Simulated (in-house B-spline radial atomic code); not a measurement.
**Ho¹⁴⁺: excited configurations**

Wanted: excitation energies of Ho¹⁴⁺ as differences of total energies (ΔSCF).

Program: in-house B-spline radial atomic code version 1. Level of theory: Dirac-Hartree-Fock, average of configuration, Fermi nucleus, basis-set limit. These are calculated values, not measurements, unless marked.

### 1 What is computed

```
element       : holmium (Z = 67)
charge        : +14
electrons     : 53
configuration : [Kr] 4d10 4f6 5s1
Hamiltonian   : Dirac-Coulomb
nucleus       : Fermi, rms radius 5.202 fm
```

The outer shells:

[Kr] 4d10 4f6 5s1
```
[Kr] core
4d [↑↓][↑↓][↑↓][↑↓][↑↓]
4f [↑ ][↑ ][↑ ][↑ ][↑ ][↑ ][  ]
5s [↑ ]
```

The boxes draw the filling by Hund's rule, which heavy ions in jj coupling don't follow; these runs average over all states of the configuration.

Settings, as recorded:

```ini
Z = 67
electrons = 53.0
configuration = [Kr] 4d10 4f6 5s1
hamiltonian = dirac
method = hf
spin_polarised = False
nucleus = fermi
rms_radius = 5.2022
mass_number = 165
atomic_mass = 164.930329116
speed_of_light = 137.035999084
```

This reference run was done before. Its total energy is -12559.638403 hartree, and its levels are (the highest eight at most):

```
orbital  occupation  energy (eV)  <r> (bohr)
  4s1/2           2      -747.92      0.5126
  4p1/2           2      -662.05      0.5209
  4p3/2           4      -619.05      0.5473
  4d3/2           4      -476.12      0.5663
  4d5/2           6      -467.97      0.5755
  4f5/2     2.57143      -300.45      0.6146
  4f7/2     3.42857      -299.09      0.6190
  5s1/2           1      -296.62       1.067
```

### 2 Run with [Kr] 4d9 4f6 5s1 9p1

The settings differ from step 1 so:

```diff
@@ -2,3 +2,3 @@
 electrons = 53.0
-configuration = [Kr] 4d10 4f6 5s1
+configuration = [Kr] 4d9 4f6 5s1 9p1
 hamiltonian = dirac
```

Main fields of the result record, rounded:

```text
{
  "status": "converged",
  "scf [iteration, energy, orbital gradient]": [
    [1, -12466.8225716, 2.91],
    [2, -12528.0464074, 1.36],
    [3, -12542.8840915, 0.411],
    [4, -12544.3225675, 0.108],
    [5, -12544.4196922, 0.0561],
    [6, -12544.4474927, 0.00517],
    [7, -12544.4476546, 0.000375],
    [8, -12544.4476555, 2.14e-05],
    [9, -12544.4476555, 1.16e-06],
    [10, -12544.4476555, 1.8e-08]
  ],
  "energy [hartree]": {"total": -12544.4476555, "kinetic": 13805.2147737, "nuclear": -30341.8401305, "coulomb": 4242.49735396, "exact_exchange": -250.319652657},
  "breit [hartree]": {"gaunt": 13.55827, "retardation": -1.428287, "frequency_dependence": -0.1996812},
  "qed [hartree]": {"self_energy": 9.621319, "uehling": -1.624622, "wichmann_kroll": 0.05526223},
  "recoil [hartree]": 0.0266697,
  "total_with_corrections [hartree]": -12524.4387211,
  "orbitals [hartree, bohr; first row names the columns]": [
    ["name", "occ", "eps", "<r>"],
    ["1s1/2", 2.0, -2068.7267, 0.020736],
    ["2s1/2", 2.0, -360.97927, 0.087458],
    ["2p1/2", 2.0, -343.37079, 0.072986],
    ["2p3/2", 4.0, -311.79958, 0.080109],
    ["3s1/2", 2.0, -92.24551, 0.22853],
    ["3p1/2", 2.0, -84.547772, 0.21861],
    ["3p3/2", 4.0, -77.821813, 0.23184],
    ["3d3/2", 4.0, -64.825622, 0.20515],
    ["3d5/2", 6.0, -63.374893, 0.20928],
    ["4s1/2", 2.0, -28.569467, 0.51033],
    ["4p1/2", 2.0, -25.388218, 0.51804],
    ["4p3/2", 4.0, -23.788836, 0.54395],
    ["4d3/2", 3.6, -18.575589, 0.56049],
    ["4d5/2", 5.4, -18.271167, 0.56927],
    ["4f5/2", 2.5714, -12.072838, 0.59933],
    ["4f7/2", 3.4286, -12.020618, 0.60344],
    ["5s1/2", 1.0, -11.618371, 1.0459],
    ["9p1/2", 0.33333, -2.0312798, 5.4945],
    ["9p3/2", 0.66667, -1.9979313, 5.5872]
  ],
  "sum_r [bohr^k]": {"-1": 452.8791, "1": 24.11728, "2": 45.0366},
  "energy_minus_base [hartree]": 15.1907474,
  "energy_minus_base_with_corrections [hartree]": 15.1839027
}
```

Run time: 2.5 s. Hardware: 1 thread, shared host.

energy_minus_base is the energy less that of the reference run.

Radial density 4πr²n(r) and radial functions P(r) = rR(r):

```
r (bohr)      4πr²n   4f7/2    5s1/2    9p3/2
 0.00250      20.52  0.0000   0.1205   0.0017
 0.00400      38.11  0.0000   0.1611   0.0039
 0.00641      62.91  0.0000   0.1984   0.0090
  0.0103      86.38  0.0001   0.2080   0.0197
  0.0165      91.53  0.0003   0.1469   0.0395
  0.0264      81.70  0.0017  -0.0243   0.0686
  0.0424      98.24  0.0087  -0.2598   0.0915
  0.0679      119.0  0.0395  -0.3039   0.0626
   0.109      91.53  0.1503   0.1119  -0.0519
   0.174      106.7  0.4405   0.4812  -0.1283
   0.280      59.57  0.9454  -0.1816   0.0468
   0.448      53.16  1.3190  -0.6568   0.1687
   0.719      27.47  1.0779   0.6219  -0.1820
    1.15      3.301  0.4294   1.1271  -0.0019
    1.85     0.1010  0.0515   0.2670   0.1260
    2.96    0.01356  0.0009   0.0069  -0.1327
    4.75   0.001007  0.0000   0.0000   0.0195
    7.61     0.1290  0.0000   0.0000  -0.3676
    12.2  7.146e-06  0.0000   0.0000  -0.0029
    19.6  1.151e-08  0.0000   0.0000  -0.0001
```

On the record's full grid the radial density has clear maxima near r = 0.013, 0.068, 0.17, 0.45, 2.3, 3.8, 6.0 bohr.

X-ray form factor of the spherical density:

```
sinθ/λ (1/Å)  f (electrons)
           0         53.000
         0.1         51.221
         0.2         49.082
         0.3         45.782
         0.4         41.863
         0.6         33.806
         0.8         27.059
           1         22.206
         1.4         16.791
         1.8         13.720
         2.5          9.369
           4          5.083
           6          3.321
```

### 3 Run with [Kr] 4d9 4f6 5s1 7f1

The settings differ from step 2 so:

```diff
@@ -2,3 +2,3 @@
 electrons = 53.0
-configuration = [Kr] 4d9 4f6 5s1 9p1
+configuration = [Kr] 4d9 4f6 5s1 7f1
 hamiltonian = dirac
```

Result record:

```text
{
  "status": "converged",
  "scf [iteration, energy, orbital gradient]": [
    [1, -12467.7441238, 2.9],
    [2, -12529.3374541, 1.36],
    [3, -12543.6621974, 0.413],
    [4, -12545.0705495, 0.111],
    [5, -12545.1751618, 0.056],
    [6, -12545.2006792, 0.00561],
    [7, -12545.2008416, 0.00054],
    [8, -12545.2008433, 3.37e-05],
    [9, -12545.2008433, 1.18e-06],
    [10, -12545.2008433, 1.49e-08]
  ],
  "energy [hartree]": {"total": -12545.2008433, "kinetic": 13805.90575, "nuclear": -30349.4895537, "coulomb": 4248.7134569, "exact_exchange": -250.330496458},
  "breit [hartree]": {"gaunt": 13.55736, "retardation": -1.428159, "frequency_dependence": -0.1996531},
  "qed [hartree]": {"self_energy": 9.621215, "uehling": -1.624615, "wichmann_kroll": 0.05526196},
  "recoil [hartree]": 0.0266708,
  "total_with_corrections [hartree]": -12525.1927658,
  "orbitals [hartree, bohr; first row names the columns]": [
    ["name", "occ", "eps", "<r>"],
    ["1s1/2", 2.0, -2068.6111, 0.020736],
    ["2s1/2", 2.0, -360.85859, 0.087458],
    ["2p1/2", 2.0, -343.25095, 0.072985],
    ["2p3/2", 4.0, -311.67926, 0.080109],
    ["3s1/2", 2.0, -92.121332, 0.22853],
    ["3p1/2", 2.0, -84.423669, 0.21861],
    ["3p3/2", 4.0, -77.697807, 0.23184],
    ["3d3/2", 4.0, -64.702179, 0.20515],
    ["3d5/2", 6.0, -63.251426, 0.20929],
    ["4s1/2", 2.0, -28.451306, 0.51041],
    ["4p1/2", 2.0, -25.270238, 0.51814],
    ["4p3/2", 4.0, -23.671517, 0.54406],
    ["4d3/2", 3.6, -18.459165, 0.56065],
    ["4d5/2", 5.4, -18.154933, 0.56944],
    ["4f5/2", 2.5714, -11.95758, 0.59962],
    ["4f7/2", 3.4286, -11.90546, 0.60373],
    ["5s1/2", 1.0, -11.512992, 1.0467],
    ["7f5/2", 0.42857, -2.7646822, 3.6803],
    ["7f7/2", 0.57143, -2.7607942, 3.6859]
  ],
  "sum_r [bohr^k]": {"-1": 452.9933, "1": 22.24947, "2": 25.99257},
  "energy_minus_base [hartree]": 14.4375597,
  "energy_minus_base_with_corrections [hartree]": 14.429858
}
```

It took 1.3 s on 1 thread, shared host.

### 4 Run with [Kr] 4d10 4f5 5s1 8f1

The settings differ from step 3 so:

```diff
@@ -2,3 +2,3 @@
 electrons = 53.0
-configuration = [Kr] 4d9 4f6 5s1 7f1
+configuration = [Kr] 4d10 4f5 5s1 8f1
 hamiltonian = dirac
```

Result record:

```text
{
  "status": "converged",
  "scf [iteration, energy, orbital gradient]": [
    [1, -12476.0892549, 2.88],
    [2, -12536.6726721, 1.3],
    [3, -12549.3775723, 0.405],
    [4, -12550.6607184, 0.115],
    [5, -12550.765726, 0.0529],
    [6, -12550.7880089, 0.00455],
    [7, -12550.7881063, 0.000496],
    [8, -12550.7881077, 3.19e-05],
    [9, -12550.7881077, 1.1e-06],
    [10, -12550.7881077, 1.98e-08]
  ],
  "energy [hartree]": {"total": -12550.7881077, "kinetic": 13811.7150736, "nuclear": -30360.2542614, "coulomb": 4249.56886625, "exact_exchange": -251.817786174},
  "breit [hartree]": {"gaunt": 13.57136, "retardation": -1.430194, "frequency_dependence": -0.1996358},
  "qed [hartree]": {"self_energy": 9.620858, "uehling": -1.624528, "wichmann_kroll": 0.05525903},
  "recoil [hartree]": 0.02667654,
  "total_with_corrections [hartree]": -12530.7683157,
  "orbitals [hartree, bohr; first row names the columns]": [
    ["name", "occ", "eps", "<r>"],
    ["1s1/2", 2.0, -2068.445, 0.020736],
    ["2s1/2", 2.0, -360.74174, 0.087469],
    ["2p1/2", 2.0, -343.12081, 0.072996],
    ["2p3/2", 4.0, -311.55677, 0.080123],
    ["3s1/2", 2.0, -92.145599, 0.22861],
    ["3p1/2", 2.0, -84.439217, 0.2187],
    ["3p3/2", 4.0, -77.720044, 0.23194],
    ["3d3/2", 4.0, -64.707841, 0.20498],
    ["3d5/2", 6.0, -63.259862, 0.2091],
    ["4s1/2", 2.0, -28.540822, 0.51049],
    ["4p1/2", 2.0, -25.372731, 0.51822],
    ["4p3/2", 4.0, -23.773346, 0.54409],
    ["4d3/2", 4.0, -18.492137, 0.56121],
    ["4d5/2", 6.0, -18.187187, 0.57005],
    ["4f5/2", 2.1429, -12.04922, 0.5995],
    ["4f7/2", 2.8571, -11.99708, 0.60363],
    ["5s1/2", 1.0, -11.583458, 1.0468],
    ["8f5/2", 0.42857, -2.0631421, 5.0621],
    ["8f7/2", 0.57143, -2.0606621, 5.0685]
  ],
  "sum_r [bohr^k]": {"-1": 453.1539, "1": 23.60059, "2": 39.52147},
  "energy_minus_base [hartree]": 8.85029524,
  "energy_minus_base_with_corrections [hartree]": 8.85430809
}
```

It took 1.3 s on 1 thread, shared host.

### 5 [Kr] 4d9 4f6 5s1 9g1

The settings differ from step 4 so:

```diff
@@ -2,3 +2,3 @@
 electrons = 53.0
-configuration = [Kr] 4d10 4f5 5s1 8f1
+configuration = [Kr] 4d9 4f6 5s1 9g1
 hamiltonian = dirac
```

Result record:

```text
{
  "status": "converged",
  "scf [iteration, energy, orbital gradient]": [
    [1, -12466.1331592, 2.91],
    [2, -12527.5549088, 1.36],
    [3, -12542.3007139, 0.412],
    [4, -12543.7383155, 0.108],
    [5, -12543.8363302, 0.0563],
    [6, -12543.8640822, 0.00528],
    [7, -12543.8642526, 0.000392],
    [8, -12543.8642536, 2.37e-05],
    [9, -12543.8642536, 1.16e-06],
    [10, -12543.8642536, 1.6e-08]
  ],
  "energy [hartree]": {"total": -12543.8642536, "kinetic": 13804.5880081, "nuclear": -30338.4788985, "coulomb": 4240.33883275, "exact_exchange": -250.312195932},
  "breit [hartree]": {"gaunt": 13.55739, "retardation": -1.428143, "frequency_dependence": -0.1996586},
  "qed [hartree]": {"self_energy": 9.621283, "uehling": -1.624623, "wichmann_kroll": 0.05526224},
  "recoil [hartree]": 0.02666886,
  "total_with_corrections [hartree]": -12523.8560708,
  "orbitals [hartree, bohr; first row names the columns]": [
    ["name", "occ", "eps", "<r>"],
    ["1s1/2", 2.0, -2068.776, 0.020736],
    ["2s1/2", 2.0, -361.02537, 0.087458],
    ["2p1/2", 2.0, -343.41734, 0.072985],
    ["2p3/2", 4.0, -311.84585, 0.080109],
    ["3s1/2", 2.0, -92.287967, 0.22852],
    ["3p1/2", 2.0, -84.590302, 0.21861],
    ["3p3/2", 4.0, -77.864082, 0.23183],
    ["3d3/2", 4.0, -64.868711, 0.20514],
    ["3d5/2", 6.0, -63.417895, 0.20928],
    ["4s1/2", 2.0, -28.607513, 0.51031],
    ["4p1/2", 2.0, -25.426148, 0.51803],
    ["4p3/2", 4.0, -23.826547, 0.54393],
    ["4d3/2", 3.6, -18.613741, 0.56045],
    ["4d5/2", 5.4, -18.309255, 0.56923],
    ["4f5/2", 2.5714, -12.111269, 0.59925],
    ["4f7/2", 3.4286, -12.059025, 0.60336],
    ["5s1/2", 1.0, -11.654559, 1.0459],
    ["9g7/2", 0.44444, -1.4256236, 7.1947],
    ["9g9/2", 0.55556, -1.425633, 7.1949]
  ],
  "sum_r [bohr^k]": {"-1": 452.8289, "1": 25.75485, "2": 69.25063},
  "energy_minus_base [hartree]": 15.7741493,
  "energy_minus_base_with_corrections [hartree]": 15.766553
}
```

It took 2.9 s on 1 thread, shared host.

### 6 Run with [Kr] 4d10 4f5 5s1 5g1

The settings differ from step 5 so:

```diff
@@ -2,3 +2,3 @@
 electrons = 53.0
-configuration = [Kr] 4d9 4f6 5s1 9g1
+configuration = [Kr] 4d10 4f5 5s1 5g1
 hamiltonian = dirac
```

Result record:

```text
{
  "status": "converged",
  "scf [iteration, energy, orbital gradient]": [
    [1, -12478.6833191, 2.88],
    [2, -12537.7972359, 1.31],
    [3, -12551.8849012, 0.397],
    [4, -12553.2195367, 0.109],
    [5, -12553.3144518, 0.0521],
    [6, -12553.3391615, 0.00374],
    [7, -12553.3392565, 0.00022],
    [8, -12553.3392569, 8.96e-06],
    [9, -12553.3392569, 7.24e-07],
    [10, -12553.3392569, 3.01e-08]
  ],
  "energy [hartree]": {"total": -12553.3392569, "kinetic": 13814.2674196, "nuclear": -30384.1833581, "coulomb": 4268.41098813, "exact_exchange": -251.834306493},
  "breit [hartree]": {"gaunt": 13.57127, "retardation": -1.430175, "frequency_dependence": -0.1996401},
  "qed [hartree]": {"self_energy": 9.620841, "uehling": -1.624524, "wichmann_kroll": 0.0552589},
  "recoil [hartree]": 0.02668521,
  "total_with_corrections [hartree]": -12533.3195416,
  "orbitals [hartree, bohr; first row names the columns]": [
    ["name", "occ", "eps", "<r>"],
    ["1s1/2", 2.0, -2068.0878, 0.020736],
    ["2s1/2", 2.0, -360.38528, 0.087469],
    ["2p1/2", 2.0, -342.76425, 0.072996],
    ["2p3/2", 4.0, -311.20027, 0.080123],
    ["3s1/2", 2.0, -91.787538, 0.2286],
    ["3p1/2", 2.0, -84.081329, 0.2187],
    ["3p3/2", 4.0, -77.361732, 0.23193],
    ["3d3/2", 4.0, -64.350014, 0.20497],
    ["3d5/2", 6.0, -62.901931, 0.20909],
    ["4s1/2", 2.0, -28.172585, 0.51045],
    ["4p1/2", 2.0, -25.004586, 0.51817],
    ["4p3/2", 4.0, -23.404704, 0.54406],
    ["4d3/2", 4.0, -18.123949, 0.56122],
    ["4d5/2", 6.0, -17.818915, 0.57008],
    ["4f5/2", 2.1429, -11.682687, 0.60012],
    ["4f7/2", 2.8571, -11.630564, 0.60428],
    ["5s1/2", 1.0, -11.230252, 1.0498],
    ["5g7/2", 0.44444, -4.6131256, 1.729],
    ["5g9/2", 0.55556, -4.6134089, 1.7288]
  ],
  "sum_r [bohr^k]": {"-1": 453.5111, "1": 20.26965, "2": 13.92251},
  "energy_minus_base [hartree]": 6.29914607,
  "energy_minus_base_with_corrections [hartree]": 6.30308221
}
```

It took 1.3 s on 1 thread, shared host.

### 7 The excitation energies

| net move | configuration | energy above the reference (eV) | with Breit, QED, recoil (eV) | largest <r> (bohr) |
| --- | --- | --- | --- | --- |
| 4f → 5g | [Kr] 4d10 4f5 5s1 5g1 | 171.41 | 171.52 | 1.73 |
| 4f → 8f | [Kr] 4d10 4f5 5s1 8f1 | 240.83 | 240.94 | 5.07 |
| 4d → 7f | [Kr] 4d9 4f6 5s1 7f1 | 392.87 | 392.66 | 3.69 |
| 4d → 9p | [Kr] 4d9 4f6 5s1 9p1 | 413.36 | 413.18 | 5.59 |
| 4d → 9g | [Kr] 4d9 4f6 5s1 9g1 | 429.24 | 429.03 | 7.19 |

Quantum defects of the promoted electron, δ = n − ζ/√(−2ε) with ζ = 15 and ε its orbital energy in hartree:

| promotion | δ |
| --- | --- |
| 4f → 8f | 0.613 |
| 4d → 7f | 0.618 |
| 4d → 9p | 1.517 |
| 4d → 9g | 0.117 |

At the bottom stands 4f → 5g (171.41 eV), at the top 4d → 9g (429.24 eV). Koopmans' estimate of the ionisation threshold is 296.62 eV; 3 configurations exceed it by over 2 % and could autoionise. Two partly filled shells share a symmetry and can mix in the average, which may lower the energy, for: 4f → 8f; 4d → 7f. These are averages over configurations, without correlation, not spectroscopic levels.
